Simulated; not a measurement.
# Molecular dynamics of Li$_{7}$Nb$_{8}$O$_{24}$

Input file:

```yaml
crystal:
  lattice:
    - [-5.395596, -3.115149, 4.70849]
    - [5.395596, -3.115149, 4.70849]
    - [0.0, 6.230298, 4.70849]
  atoms:
    - { symbol: Li, position: [0.25, 0.25, 0.25] }
    - { symbol: Li, position: [0.75, 0.75, 0.75] }
    - { symbol: Nb, position: [0.0, 0.0, 0.0] }
    - { symbol: Nb, position: [0.5, 0.5, 0.5] }
    - { symbol: O, position: [0.5532249, 0.4467751, 0.25] }
    - { symbol: O, position: [0.25, 0.5532249, 0.4467751] }
    - { symbol: O, position: [0.4467751, 0.25, 0.5532249] }
    - { symbol: O, position: [0.4467751, 0.5532249, 0.75] }
    - { symbol: O, position: [0.75, 0.4467751, 0.5532249] }
    - { symbol: O, position: [0.5532249, 0.75, 0.4467751] }
    - { symbol: Li, position: [0.75, 0.75, 0.25] }
    - { symbol: Li, position: [0.25, 0.25, 0.75] }
    - { symbol: Nb, position: [0.5, 0.5, 0.0] }
    - { symbol: Nb, position: [0.0, 0.0, 0.5] }
    - { symbol: O, position: [0.0532249, 0.9467751, 0.25] }
    - { symbol: O, position: [0.75, 0.0532249, 0.4467751] }
    - { symbol: O, position: [0.9467751, 0.75, 0.5532249] }
    - { symbol: O, position: [0.9467751, 0.0532249, 0.75] }
    - { symbol: O, position: [0.25, 0.9467751, 0.5532249] }
    - { symbol: O, position: [0.0532249, 0.25, 0.4467751] }
    - { symbol: Li, position: [0.25, 0.75, 0.25] }
    - { symbol: Nb, position: [0.5, 0.0, 0.5] }
    - { symbol: Nb, position: [0.0, 0.5, 0.0] }
    - { symbol: O, position: [0.0532249, 0.4467751, 0.75] }
    - { symbol: O, position: [0.75, 0.5532249, 0.9467751] }
    - { symbol: O, position: [0.9467751, 0.25, 0.0532249] }
    - { symbol: O, position: [0.9467751, 0.5532249, 0.25] }
    - { symbol: O, position: [0.25, 0.4467751, 0.0532249] }
    - { symbol: O, position: [0.0532249, 0.75, 0.9467751] }
    - { symbol: Li, position: [0.25, 0.75, 0.75] }
    - { symbol: Li, position: [0.75, 0.25, 0.25] }
    - { symbol: Nb, position: [0.0, 0.5, 0.5] }
    - { symbol: Nb, position: [0.5, 0.0, 0.0] }
    - { symbol: O, position: [0.5532249, 0.9467751, 0.75] }
    - { symbol: O, position: [0.25, 0.0532249, 0.9467751] }
    - { symbol: O, position: [0.4467751, 0.75, 0.0532249] }
    - { symbol: O, position: [0.4467751, 0.0532249, 0.25] }
    - { symbol: O, position: [0.75, 0.9467751, 0.0532249] }
    - { symbol: O, position: [0.5532249, 0.25, 0.9467751] }
basis:
  ecutwfc: 420.0
kpoints:
  mp_grid: { grid: [1, 1, 1] }
hamiltonian:
  xc: pbe
  dispersion: d3bj
scf:
  occupations: { method: fermi_dirac, width: 0.05 }
  lower_state_search: "off"
md:
  timestep: 1
  n_steps: 400
  ensemble: nvt_langevin
  temperature: 500.0
  initial_velocities: maxwell_boltzmann
  seed: 566432
  friction: 0.05
```

Run as:

```bash
$ dft run input.yaml --threads 2 --pin off --max-ram 5120MiB --backend cpu --events-out ev --progress --plain --runs-dir out
```

It starts from an unrelaxed structure (largest force component 1.19 eV/Å).

Output, in part (step lines):

```
md step     0: t =     0.00 fs  T =   487.2 K  F+E_penalty+E_count = -51507.34137917 eV  E_kin = 2.455940 eV  (14 SCF iters)
md step     1: t =     1.00 fs  T =   480.6 K  F+E_penalty+E_count = -51507.33711036 eV  E_kin = 2.422520 eV  (12 SCF iters)
md step     2: t =     2.00 fs  T =   522.0 K  F+E_penalty+E_count = -51507.32463400 eV  E_kin = 2.631267 eV  (12 SCF iters)
md step     3: t =     3.00 fs  T =   504.6 K  F+E_penalty+E_count = -51507.31003689 eV  E_kin = 2.543571 eV  (12 SCF iters)
md step     4: t =     4.00 fs  T =   537.5 K  F+E_penalty+E_count = -51507.29728670 eV  E_kin = 2.709716 eV  (12 SCF iters)
md step     5: t =     5.00 fs  T =   499.9 K  F+E_penalty+E_count = -51507.28349368 eV  E_kin = 2.520228 eV  (9 SCF iters)
md step     6: t =     6.00 fs  T =   511.0 K  F+E_penalty+E_count = -51507.26998626 eV  E_kin = 2.576216 eV  (9 SCF iters)
md step     7: t =     7.00 fs  T =   539.1 K  F+E_penalty+E_count = -51507.26166063 eV  E_kin = 2.717764 eV  (9 SCF iters)
[... lines left out ...]
```

The steps, from the saved trajectory:

| time (fs) | T (K) | potential energy less start (eV) |
| --- | --- | --- |
| 0.0 | 487 | 0.000 |
| 13.0 | 519 | -0.030 |
| 26.0 | 711 | -1.129 |
| 39.0 | 593 | -1.927 |
| 52.0 | 663 | -2.936 |
| 65.0 | 527 | -3.147 |
| 78.0 | 442 | -3.619 |
| 91.0 | 464 | -3.846 |
| 104.0 | 550 | -3.921 |
| 117.0 | 475 | -3.963 |
| 130.0 | 631 | -4.171 |
| 143.0 | 517 | -3.760 |
| 156.0 | 428 | -3.924 |
| 169.0 | 544 | -3.871 |
| 182.0 | 452 | -3.862 |
| 195.0 | 515 | -3.909 |
| 208.0 | 588 | -3.913 |
| 221.0 | 556 | -3.544 |
| 234.0 | 572 | -3.788 |
| 247.0 | 602 | -4.156 |
| 260.0 | 527 | -3.971 |
| 273.0 | 473 | -3.906 |
| 286.0 | 407 | -4.039 |
| 299.0 | 409 | -3.881 |
| 312.0 | 530 | -4.096 |
| 325.0 | 508 | -3.838 |
| 338.0 | 437 | -3.756 |
| 351.0 | 546 | -3.795 |
| 364.0 | 516 | -3.813 |
| 377.0 | 529 | -3.666 |
| 390.0 | 423 | -4.107 |

All steps were run. A run of 0.4 ps of so small a system gives no equilibrium averages. Limits of this set-up: coarse k mesh, odd electron count without spin.

Mean squared displacements from the first frame to the last, about the centre of mass: Li 0.42 Å², Nb 0.05 Å², O 0.12 Å².

Last frame:

```xyz
39
Lattice="-5.3956 -3.1151 4.7085 5.3956 -3.1151 4.7085 0.0000 6.2303 4.7085" Properties=species:S:1:pos:R:3
Li 0.354 0.186 3.253
Li 0.274 0.369 10.689
Nb 0.159 0.141 -0.197
Nb -0.131 0.022 7.149
O -0.387 -1.923 6.075
O 1.635 0.426 5.590
O -1.029 1.004 5.682
O 0.397 1.388 8.225
O -1.677 -0.652 8.017
O 1.381 -1.215 7.987
Li 0.056 -2.674 8.768
Li -0.307 3.812 5.166
Nb -0.211 -2.935 4.521
Nb 0.001 3.128 2.258
O 4.590 -1.311 5.978
O -4.049 0.477 5.766
O -1.127 -1.449 10.626
O -5.117 1.598 8.274
O 3.745 -0.068 8.592
O 1.069 1.970 3.382
Li 2.726 -1.284 5.173
Nb -2.554 1.687 4.654
Nb 2.856 -1.525 2.369
O 1.909 3.289 5.943
O -1.236 1.601 10.425
O -4.154 -3.351 5.971
O -2.403 -3.141 8.124
O 0.921 -1.851 3.539
O 3.526 3.552 8.442
Li 2.844 1.743 8.645
Li -2.937 -1.446 6.514
Nb 2.663 1.867 5.024
Nb -2.729 -1.368 2.240
O 2.150 -0.170 10.683
O -1.252 5.183 5.968
O 1.354 -3.824 5.714
O -2.251 0.025 3.474
O 0.786 -4.729 8.137
O -1.946 3.567 8.374
```

The run took 13 min on 2 threads of Intel(R) Xeon(R) 6975P-C (Granite Rapids), with other jobs on the host, peak memory 0.73 GiB.
